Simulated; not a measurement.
# CH₅AlNO radical: a spread of methods and bases

How do the results and run time of CH₅AlNO radical respond when the settings are drawn wide?

Method: the settings change from run to run; program: unnamed code, Gaussian basis.

## Step 1: The relaxed structure

The structure was relaxed beforehand with PBE0-D4 in a triple-zeta def2 set.

SMILES `C[O][Al][NH2]`, 9 atoms, charge 0, spin multiplicity 2.

Atoms are counted from 1 here; the program's logs count them from 0.

Bond lengths: C1–O2 1.393 Å, C1–H5 1.096 Å, C1–H6 1.097 Å, C1–H7 1.096 Å, O2–Al3 1.692 Å, Al3–N4 1.770 Å, N4–H8 1.008 Å, N4–H9 1.006 Å. Angles: O2–C1–H5 110.2°, O2–C1–H6 112.7°, O2–C1–H7 110.3°, H5–C1–H6 107.8°, H5–C1–H7 107.8°, H6–C1–H7 107.9°, C1–O2–Al3 138.7°, O2–Al3–N4 116.1°, Al3–N4–H8 124.3°, Al3–N4–H9 124.7°, H8–N4–H9 111.0°.

## Step 2: r2SCANh/6-31++G**

This run has D4 dispersion, the search for lower states set to full.

The input, in.yaml:

```yaml
crystal:
  periodic: [false, false, false]
  atoms:
    - {symbol: C, position_ang: [0.951791, 1.431975, -0.768092]}
    - {symbol: O, position_ang: [0.148939, 0.385546, -0.319357]}
    - {symbol: Al, position_ang: [0.117632, -0.743240, 0.940242]}
    - {symbol: N, position_ang: [-1.253175, -1.862825, 0.947129]}
    - {symbol: H, position_ang: [1.286788, 1.238623, -1.793062]}
    - {symbol: H, position_ang: [1.842982, 1.579287, -0.145224]}
    - {symbol: H, position_ang: [0.385552, 2.369882, -0.771574]}
    - {symbol: H, position_ang: [-1.991673, -1.860897, 0.260338]}
    - {symbol: H, position_ang: [-1.400437, -2.584551, 1.632499]}
basis:
  gaussian: {orbitals: "6-31++G**"}
magnetization: {spin_polarized: true, initial_magnetization: 1}
hamiltonian: {xc: {name: r2SCANh}, dispersion: d4}
scf: {lower_state_search: full}
output: {forces: true}
```

On the command line:

```console
dft run in.yaml --threads 4 --pin off --events-out ev --progress --plain --max-ram 10444MiB
```

What it wrote:

```text
Functional definition: r2SCANh
  name "r2SCANh"
  cite "Bursch, Neugebauer, Ehlert & Grimme, J. Chem. Phys. 156, 134105 (2022) doi:10.1063/5.0086040"
  cite "Furness, Kaplan, Ning, Perdew & Sun, J. Phys. Chem. Lett. 11, 8208 (2020) doi:10.1021/acs.jpclett.0c02405"
  cite "Furness, Kaplan, Ning, Perdew & Sun, J. Phys. Chem. Lett. 11, 9248 (2020) doi:10.1021/acs.jpclett.0c03077"
  parent r2scan
  parameter a = 0.1
  parameter k0 = 0.174
  parameter k1 = 0.065
  parameter a1 = 4.9479
  exchange = (1 - a)*r2scan_x(k0 = k0, k1 = k1, a1 = a1) + a*exact_x
  correlation = r2scan_c
977 factors; integrals over basis functions are off by at most 1.1e-3 eV
mean field evaluation 1: about -11233.1307 eV, gradient 6.3e1 eV
mean field evaluation 2: about -11233.2071 eV, gradient 6.3e1 eV
mean field evaluation 4: about -11248.1568 eV, gradient 1.9e1 eV
mean field evaluation 8: about -11249.7228 eV, gradient 2.1e-1 eV
mean field evaluation 16: about -11249.7312 eV, gradient 5.5e-4 eV
mean field evaluation 32: about -11223.7745 eV, gradient 2.8e1 eV
mean field evaluation 64: about -11249.7308 eV, gradient 1.5e-1 eV
mean field -11249.73119676 eV, -413.4199961393 hartree, gradient 3.6e-5 eV, S^2 0.752922; 4 other end points of the search recorded, 0 dependent functions left out
the calculation of the forces begins
reference -11249.73123125 eV, -413.4199974066 hartree; 20, 19 occupied and 90, 91 virtual orbitals, 977 factors
Total energy: -11249.76839468 eV, -413.4213631377 hartree
Atom 0 at     0.951791     1.431975    -0.768092 Å, force     0.173083     0.249358    -0.127502 eV/Å
Atom 1 at     0.148939     0.385546    -0.319357 Å, force    -0.139932     0.126393    -0.270498 eV/Å
Atom 2 at     0.117632    -0.743240     0.940242 Å, force     0.251928    -0.124376     0.373552 eV/Å
Atom 3 at    -1.253175    -1.862825     0.947129 Å, force    -0.161051    -0.149870     0.021599 eV/Å
Atom 4 at     1.286788     1.238623    -1.793062 Å, force    -0.004609    -0.024169    -0.014772 eV/Å
Atom 5 at     1.842982     1.579287    -0.145224 Å, force     0.019611    -0.003513     0.022724 eV/Å
Atom 6 at     0.385552     2.369882    -0.771574 Å, force    -0.027298     0.002703     0.010483 eV/Å
Atom 7 at    -1.991673    -1.860897     0.260338 Å, force    -0.072683    -0.005803    -0.060754 eV/Å
Atom 8 at    -1.400437    -2.584551     1.632499 Å, force    -0.039049    -0.070724     0.045168 eV/Å
Dipole moment:     0.043372    -0.026669     0.070768 e Å
```

Run time: 7 s. Hardware: 4 threads of Arm Neoverse V2, shared host; peak memory 0.44 GiB.

Largest force 0.467 eV/Å, dipole 0.42 D, ⟨S²⟩ 0.753.

## Step 3: rPW86-PBE/cc-pVTZ

This run has atoms shaken by 0.03 Å, density fitting with def2-universal-jkfit, D3(BJ) dispersion.

The input, in.yaml:

```yaml
crystal:
  periodic: [false, false, false]
  atoms:
    - {symbol: C, position_ang: [0.877011, 1.409673, -0.805592]}
    - {symbol: O, position_ang: [0.187343, 0.370345, -0.309371]}
    - {symbol: Al, position_ang: [0.083564, -0.769365, 0.958997]}
    - {symbol: N, position_ang: [-1.261117, -1.872725, 0.897024]}
    - {symbol: H, position_ang: [1.303612, 1.194868, -1.752940]}
    - {symbol: H, position_ang: [1.836042, 1.612793, -0.128821]}
    - {symbol: H, position_ang: [0.381125, 2.404150, -0.830370]}
    - {symbol: H, position_ang: [-1.992506, -1.891274, 0.265225]}
    - {symbol: H, position_ang: [-1.387446, -2.547068, 1.671937]}
basis:
  gaussian: {orbitals: cc-pVTZ, fitting: {mean_field: def2-universal-jkfit}}
magnetization: {spin_polarized: true, initial_magnetization: 1}
hamiltonian: {xc: {name: rPW86-PBE}, dispersion: d3bj}
output: {forces: true}
```

The command is unchanged.

What it wrote:

```text
Functional definition: rPW86-PBE
  name "rPW86-PBE"
  cite "Murray, Lee & Langreth, J. Chem. Theory Comput. 5, 2754 (2009) doi:10.1021/ct900365q"
  cite "Perdew, Burke & Ernzerhof, Phys. Rev. Lett. 77, 3865 (1996) doi:10.1103/PhysRevLett.77.3865"
  parent pbe
  exchange = rpw86_x
  correlation = pbe_c
447 factors; integrals over basis functions are off by at most 1.0e0 eV
mean field evaluation 1: about -11250.3650 eV, gradient 7.5e1 eV
mean field evaluation 2: about -11129.6413 eV, gradient 1.6e2 eV
mean field evaluation 4: about -11269.4121 eV, gradient 2.7e1 eV
mean field evaluation 8: about -11271.8347 eV, gradient 1.1e-1 eV
mean field evaluation 16: about -11271.8332 eV, gradient 1.9e-5 eV
mean field -11271.83324791 eV, -414.2322315376 hartree, gradient 1.9e-5 eV, S^2 0.751874; 0 other end points of the search recorded, 0 dependent functions left out
the calculation of the forces begins
reference -11271.83336289 eV, -414.2322357631 hartree; 20, 19 occupied and 174, 175 virtual orbitals, 447 factors
Total energy: -11271.97447976 eV, -414.2374217124 hartree
Atom 0 at     0.877011     1.409673    -0.805592 Å, force     3.232144     2.318923     1.831567 eV/Å
Atom 1 at     0.187343     0.370345    -0.309371 Å, force    -1.714859    -1.305257     0.387158 eV/Å
Atom 2 at     0.083564    -0.769365     0.958997 Å, force     0.968648     0.696545     0.186857 eV/Å
Atom 3 at    -1.261117    -1.872725     0.897024 Å, force     0.874847    -1.253466     2.304368 eV/Å
Atom 4 at     1.303612     1.194868    -1.752940 Å, force     0.222729    -0.183968    -1.360169 eV/Å
Atom 5 at     1.836042     1.612793    -0.128821 Å, force    -1.345685    -0.092135    -1.046886 eV/Å
Atom 6 at     0.381125     2.404150    -0.830370 Å, force    -0.359528    -0.548765    -0.039006 eV/Å
Atom 7 at    -1.992506    -1.891274     0.265225 Å, force    -1.800428    -0.120983    -1.479054 eV/Å
Atom 8 at    -1.387446    -2.547068     1.671937 Å, force    -0.077867     0.489106    -0.784834 eV/Å
Dipole moment:    -0.101805    -0.114847     0.075652 e Å
```

Wall time 4.2 s (4 threads of Arm Neoverse V2, shared host); peak memory 0.39 GiB.

Largest force 4.379 eV/Å, dipole 0.82 D, ⟨S²⟩ 0.752.

## Step 4: r2SCANh/STO-3G

Set apart from the defaults: the search for lower states set to light.

The input, in.yaml:

```yaml
crystal:
  periodic: [false, false, false]
  atoms:
    - {symbol: C, position_ang: [0.951791, 1.431975, -0.768092]}
    - {symbol: O, position_ang: [0.148939, 0.385546, -0.319357]}
    - {symbol: Al, position_ang: [0.117632, -0.743240, 0.940242]}
    - {symbol: N, position_ang: [-1.253175, -1.862825, 0.947129]}
    - {symbol: H, position_ang: [1.286788, 1.238623, -1.793062]}
    - {symbol: H, position_ang: [1.842982, 1.579287, -0.145224]}
    - {symbol: H, position_ang: [0.385552, 2.369882, -0.771574]}
    - {symbol: H, position_ang: [-1.991673, -1.860897, 0.260338]}
    - {symbol: H, position_ang: [-1.400437, -2.584551, 1.632499]}
basis:
  gaussian: {orbitals: STO-3G}
magnetization: {spin_polarized: true, initial_magnetization: 1}
hamiltonian: {xc: {name: r2SCANh}}
scf: {lower_state_search: light}
```

Launched as before.

What it wrote:

```text
Functional definition: r2SCANh
  name "r2SCANh"
  cite "Bursch, Neugebauer, Ehlert & Grimme, J. Chem. Phys. 156, 134105 (2022) doi:10.1063/5.0086040"
  cite "Furness, Kaplan, Ning, Perdew & Sun, J. Phys. Chem. Lett. 11, 8208 (2020) doi:10.1021/acs.jpclett.0c02405"
  cite "Furness, Kaplan, Ning, Perdew & Sun, J. Phys. Chem. Lett. 11, 9248 (2020) doi:10.1021/acs.jpclett.0c03077"
  parent r2scan
  parameter a = 0.1
  parameter k0 = 0.174
  parameter k1 = 0.065
  parameter a1 = 4.9479
  exchange = (1 - a)*r2scan_x(k0 = k0, k1 = k1, a1 = a1) + a*exact_x
  correlation = r2scan_c
376 factors; integrals over basis functions are off by at most 3.1e-5 eV
mean field evaluation 1: about -11105.2260 eV, gradient 2.2e1 eV
mean field evaluation 2: about -11100.5836 eV, gradient 3.6e1 eV
mean field evaluation 4: about -11108.2125 eV, gradient 1.7e0 eV
mean field evaluation 8: about -11108.1791 eV, gradient 5.0e-2 eV
mean field evaluation 16: about -11108.1791 eV, gradient 2.0e-5 eV
mean field -11108.17914336 eV, -408.2180541243 hartree, gradient 2.0e-5 eV, S^2 0.753638; 0 other end points of the search recorded, 0 dependent functions left out
reference -11108.17914986 eV, -408.2180543630 hartree; 20, 19 occupied and 9, 10 virtual orbitals, 376 factors
Total energy: -11108.17914986 eV, -408.2180543630 hartree
```

Wall time 0.95 s (4 threads of Arm Neoverse V2, shared host); peak memory 0.39 GiB.

⟨S²⟩ 0.754.

## Step 5: r2SCAN50/cc-pVTZ-DK

Set apart from the defaults: D3(BJ) dispersion.

in.yaml, as its differences from that of step 4:

```diff
@@ -13,5 +13,5 @@
 basis:
-  gaussian: {orbitals: STO-3G}
+  gaussian: {orbitals: cc-pVTZ-DK}
 magnetization: {spin_polarized: true, initial_magnetization: 1}
-hamiltonian: {xc: {name: r2SCANh}}
-scf: {lower_state_search: light}
+hamiltonian: {xc: {name: r2SCAN50}, dispersion: d3bj}
+output: {forces: true}
```

Same command.

What it wrote:

```text
Warning: the engine holds no damping parameters fitted to this dispersion correction and functional, so the run takes those fitted to r2scan50 beside the three-body term, which d3bj leaves out (hamiltonian.dispersion, under Limitations)
Functional definition: r2SCAN50
  name "r2SCAN50"
  cite "Bursch, Neugebauer, Ehlert & Grimme, J. Chem. Phys. 156, 134105 (2022) doi:10.1063/5.0086040"
  cite "Furness, Kaplan, Ning, Perdew & Sun, J. Phys. Chem. Lett. 11, 8208 (2020) doi:10.1021/acs.jpclett.0c02405"
  cite "Furness, Kaplan, Ning, Perdew & Sun, J. Phys. Chem. Lett. 11, 9248 (2020) doi:10.1021/acs.jpclett.0c03077"
  parent r2scan
  parameter a = 0.5
  parameter k0 = 0.174
  parameter k1 = 0.065
  parameter a1 = 4.9479
  exchange = (1 - a)*r2scan_x(k0 = k0, k1 = k1, a1 = a1) + a*exact_x
  correlation = r2scan_c
1197 factors; their error is unknown
mean field evaluation 1: about -11256.5234 eV, gradient 4.7e1 eV
mean field evaluation 2: about -11252.9001 eV, gradient 5.6e1 eV
mean field evaluation 4: about -11265.1983 eV, gradient 2.7e0 eV
mean field evaluation 8: about -11265.2336 eV, gradient 8.0e-2 eV
mean field evaluation 16: about -11265.3530 eV, gradient 1.5e-4 eV
mean field -11265.35302200 eV, -413.9940876279 hartree, gradient 7.0e-5 eV, S^2 0.752319; 0 other end points of the search recorded, 0 dependent functions left out
the calculation of the forces begins
reference -11265.35303224 eV, -413.9940880042 hartree; 20, 19 occupied and 174, 175 virtual orbitals, 1197 factors
Total energy: -11265.40356948 eV, -413.9959452136 hartree
Relativity: scalar
Atom 0 at     0.951791     1.431975    -0.768092 Å, force    -0.077839    -0.067892     0.002239 eV/Å
Atom 1 at     0.148939     0.385546    -0.319357 Å, force     0.296250     0.232075     0.013433 eV/Å
Atom 2 at     0.117632    -0.743240     0.940242 Å, force    -0.190187     0.011590    -0.191525 eV/Å
Atom 3 at    -1.253175    -1.862825     0.947129 Å, force    -0.177884    -0.152952     0.008732 eV/Å
Atom 4 at     1.286788     1.238623    -1.793062 Å, force    -0.117399     0.052735     0.345753 eV/Å
Atom 5 at     1.842982     1.579287    -0.145224 Å, force    -0.294516    -0.067100    -0.183808 eV/Å
Atom 6 at     0.385552     2.369882    -0.771574 Å, force     0.180031    -0.322436     0.008321 eV/Å
Atom 7 at    -1.991673    -1.860897     0.260338 Å, force     0.345458    -0.020816     0.343922 eV/Å
Atom 8 at    -1.400437    -2.584551     1.632499 Å, force     0.036086     0.334796    -0.347068 eV/Å
Dipole moment:     0.022255    -0.050232     0.078169 e Å
```

Wall time 5.5 s (4 threads of Arm Neoverse V2, shared host); peak memory 0.54 GiB.

Largest force 0.488 eV/Å, dipole 0.46 D, ⟨S²⟩ 0.752.

## Step 6: B97/STO-3G

Set apart from the defaults: restricted open-shell orbitals, atoms shaken by 0.03 Å, a grid of angular degree 47.

The input, in.yaml:

```yaml
crystal:
  periodic: [false, false, false]
  atoms:
    - {symbol: C, position_ang: [0.990554, 1.371908, -0.780057]}
    - {symbol: O, position_ang: [0.169992, 0.398419, -0.333284]}
    - {symbol: Al, position_ang: [0.117536, -0.706138, 0.938633]}
    - {symbol: N, position_ang: [-1.188072, -1.864775, 0.950567]}
    - {symbol: H, position_ang: [1.293655, 1.258059, -1.784617]}
    - {symbol: H, position_ang: [1.817744, 1.551446, -0.225783]}
    - {symbol: H, position_ang: [0.407076, 2.396424, -0.782593]}
    - {symbol: H, position_ang: [-2.017917, -1.849281, 0.252258]}
    - {symbol: H, position_ang: [-1.340360, -2.655120, 1.569220]}
basis:
  gaussian: {orbitals: STO-3G, final_grid: {core_spheres: 20, valence_spheres: 16, degree: 47}}
magnetization: {spin_polarized: false, initial_magnetization: 1}
hamiltonian: {xc: {name: B97}}
```

Same command.

What it wrote:

```text
Functional definition: B97
  name "B97"
  cite "Becke, J. Chem. Phys. 107, 8554 (1997) doi:10.1063/1.475007"
  parameter cx = 0.1943
  parameter cx0 = 0.8094
  parameter cx1 = 0.5073
  parameter cx2 = 0.7481
  parameter css0 = 0.1737
  parameter css1 = 2.3487
  parameter css2 = -2.4868
  parameter cos0 = 0.9454
  parameter cos1 = 0.7471
  parameter cos2 = -4.5961
  exchange = spin_sum(e_x_unif_s*poly(b97_u_x, cx0, cx1, cx2)) + cx*exact_x
  correlation = spin_sum(e_c_pw_same_spin*poly(b97_u_same, css0, css1, css2))
      + integral(e_c_pw_opposite_spin*poly(b97_u_opposite, cos0, cos1, cos2))
376 factors; integrals over basis functions are off by at most 4.1e-5 eV
mean field evaluation 1: about -11105.6203 eV, gradient 2.9e1 eV
mean field evaluation 2: about -11105.5962 eV, gradient 2.9e1 eV
mean field evaluation 4: about -11108.4342 eV, gradient 5.3e0 eV
mean field evaluation 8: about -11108.5587 eV, gradient 2.2e-1 eV
mean field evaluation 16: about -10933.4871 eV, gradient 1.1e2 eV
mean field -11108.55885579 eV, -408.2320082988 hartree, gradient 8.1e-6 eV, S^2 0.750000; 0 other end points of the search recorded, 0 dependent functions left out
reference -11108.55887246 eV, -408.2320089112 hartree; 20, 19 occupied and 9, 10 virtual orbitals, 376 factors
Total energy: -11108.55887246 eV, -408.2320089112 hartree
```

Run time: 0.8 s. Hardware: 4 threads of Arm Neoverse V2, shared host; peak memory 0.39 GiB.

## Step 7: PBE0/def2-mTZVP

Options: coordinates scaled by 1.25, D3(BJ) with three-body dispersion.

The input, in.yaml:

```yaml
crystal:
  periodic: [false, false, false]
  atoms:
    - {symbol: C, position_ang: [1.189739, 1.789968, -0.960114]}
    - {symbol: O, position_ang: [0.186173, 0.481932, -0.399196]}
    - {symbol: Al, position_ang: [0.147040, -0.929050, 1.175303]}
    - {symbol: N, position_ang: [-1.566468, -2.328531, 1.183911]}
    - {symbol: H, position_ang: [1.608486, 1.548279, -2.241327]}
    - {symbol: H, position_ang: [2.303728, 1.974109, -0.181530]}
    - {symbol: H, position_ang: [0.481940, 2.962352, -0.964467]}
    - {symbol: H, position_ang: [-2.489592, -2.326121, 0.325423]}
    - {symbol: H, position_ang: [-1.750546, -3.230688, 2.040624]}
basis:
  gaussian: {orbitals: def2-mTZVP}
magnetization: {spin_polarized: true, initial_magnetization: 1}
hamiltonian: {xc: {name: PBE0}, dispersion: d3bjatm}
```

The command is unchanged.

What it wrote:

```text
Functional definition: PBE0
  name "PBE0"
  cite "Adamo & Barone, J. Chem. Phys. 110, 6158 (1999) doi:10.1063/1.478522"
  cite "Perdew, Burke & Ernzerhof, Phys. Rev. Lett. 77, 3865 (1996) doi:10.1103/PhysRevLett.77.3865"
  parent pbe
  parameter a = 0.25
  parameter kappa = 0.804
  parameter beta = 0.06672455060314922
  exchange = (1 - a)*pbe_x(kappa = kappa, mu = beta*pi^2/3) + a*exact_x
  correlation = pbe_c(beta = beta)
945 factors; their error is unknown
mean field evaluation 1: about -11224.5775 eV, gradient 5.6e1 eV
mean field evaluation 2: about -11094.2583 eV, gradient 1.4e2 eV
mean field evaluation 4: about -11236.3291 eV, gradient 2.3e1 eV
mean field evaluation 8: about -11238.6482 eV, gradient 2.4e-1 eV
mean field evaluation 16: about -11238.6897 eV, gradient 1.3e-3 eV
mean field -11238.68971317 eV, -413.0142291015 hartree, gradient 3.7e-5 eV, S^2 0.762180; 2 other end points of the search recorded, 0 dependent functions left out
reference -11238.68974934 eV, -413.0142304307 hartree; 20, 19 occupied and 79, 80 virtual orbitals, 945 factors
Total energy: -11238.80775523 eV, -413.0185670674 hartree
```

Wall time 1.4 s (4 threads of Arm Neoverse V2, shared host); peak memory 0.39 GiB.

⟨S²⟩ 0.762.

## Step 8: wB97/aug-cc-pVTZ

Set apart from the defaults: atoms shaken by 0.08 Å.

The input, in.yaml:

```yaml
crystal:
  periodic: [false, false, false]
  atoms:
    - {symbol: C, position_ang: [0.917465, 1.386013, -0.763819]}
    - {symbol: O, position_ang: [0.294469, 0.334391, -0.313351]}
    - {symbol: Al, position_ang: [0.012096, -0.723557, 0.874833]}
    - {symbol: N, position_ang: [-1.350909, -1.922565, 0.910731]}
    - {symbol: H, position_ang: [1.277716, 1.251729, -1.771535]}
    - {symbol: H, position_ang: [1.930665, 1.563322, -0.150405]}
    - {symbol: H, position_ang: [0.318251, 2.465238, -0.749120]}
    - {symbol: H, position_ang: [-2.001942, -1.796421, 0.239416]}
    - {symbol: H, position_ang: [-1.398980, -2.556311, 1.743893]}
basis:
  gaussian: {orbitals: aug-cc-pVTZ}
magnetization: {spin_polarized: true, initial_magnetization: 1}
hamiltonian: {xc: {name: wB97}}
output: {forces: true}
```

The command is unchanged.

What it wrote:

```text
Functional definition: wB97
  name "wB97"
  cite "Chai & Head-Gordon, J. Chem. Phys. 128, 084106 (2008) doi:10.1063/1.2834918"
  cite "Becke, J. Chem. Phys. 107, 8554 (1997) doi:10.1063/1.475007"
  parameter omega = 0.4/bohr
  parameter cx1 = 1.13116
  parameter cx2 = -2.74915
  parameter cx3 = 12.0900
  parameter cx4 = -5.71642
  parameter css1 = -2.55352
  parameter css2 = 11.8926
  parameter css3 = -26.9452
  parameter css4 = 17.0927
  parameter cos1 = 3.99051
  parameter cos2 = -17.0066
  parameter cos3 = 1.07292
  parameter cos4 = 8.88211
  # The coefficients of nought are those of the uniform gas.
  exchange = spin_sum(e_x_unif_sr(omega)*poly(b97_u_x, 1, cx1, cx2, cx3, cx4)) + exact_x_lr(omega)
  correlation = spin_sum(e_c_pw_same_spin*poly(b97_u_same, 1, css1, css2, css3, css4))
      + integral(e_c_pw_opposite_spin*poly(b97_u_opposite, 1, cos1, cos2, cos3, cos4))
1293 factors; their error is unknown
659 factors; integrals over basis functions are off by at most 3.4e-5 eV
mean field evaluation 1: about -11242.5882 eV, gradient 5.3e1 eV
mean field evaluation 2: about -11239.8909 eV, gradient 6.0e1 eV
mean field evaluation 4: about -11253.1800 eV, gradient 2.9e0 eV
mean field evaluation 8: about -11253.2419 eV, gradient 1.6e-1 eV
mean field evaluation 16: about -11253.2059 eV, gradient 5.7e-3 eV
mean field -11253.20589554 eV, -413.5476889642 hartree, gradient 6.5e-5 eV, S^2 0.751678; 0 other end points of the search recorded, 0 dependent functions left out
the calculation of the forces begins
reference -11253.20588443 eV, -413.5476885561 hartree; 20, 19 occupied and 283, 284 virtual orbitals, 1293 factors
Total energy: -11253.20588443 eV, -413.5476885561 hartree
Atom 0 at     0.917465     1.386013    -0.763819 Å, force     3.282344     5.664979     0.264652 eV/Å
Atom 1 at     0.294469     0.334391    -0.313351 Å, force    -2.114717    -1.195826    -0.581284 eV/Å
Atom 2 at     0.012096    -0.723557     0.874833 Å, force    -0.494730    -2.128183     2.287853 eV/Å
Atom 3 at    -1.350909    -1.922565     0.910731 Å, force     4.119249     0.033222     3.562724 eV/Å
Atom 4 at     1.277716     1.251729    -1.771535 Å, force    -0.081859    -0.013831    -0.715646 eV/Å
Atom 5 at     1.930665     1.563322    -0.150405 Å, force    -2.006650     0.020152    -1.073625 eV/Å
Atom 6 at     0.318251     2.465238    -0.749120 Å, force     1.188689    -2.837575     0.139067 eV/Å
Atom 7 at    -2.001942    -1.796421     0.239416 Å, force    -3.154381    -0.449730    -2.009709 eV/Å
Atom 8 at    -1.398980    -2.556311     1.743893 Å, force    -0.737944     0.906793    -1.874032 eV/Å
Dipole moment:    -0.089422     0.004348    -0.026290 e Å
```

It took 13 s on 4 threads of Arm Neoverse V2, shared host; peak memory 0.96 GiB.

Largest force 6.553 eV/Å, dipole 0.45 D, ⟨S²⟩ 0.752.

(Part 1 of 2 ends here.)
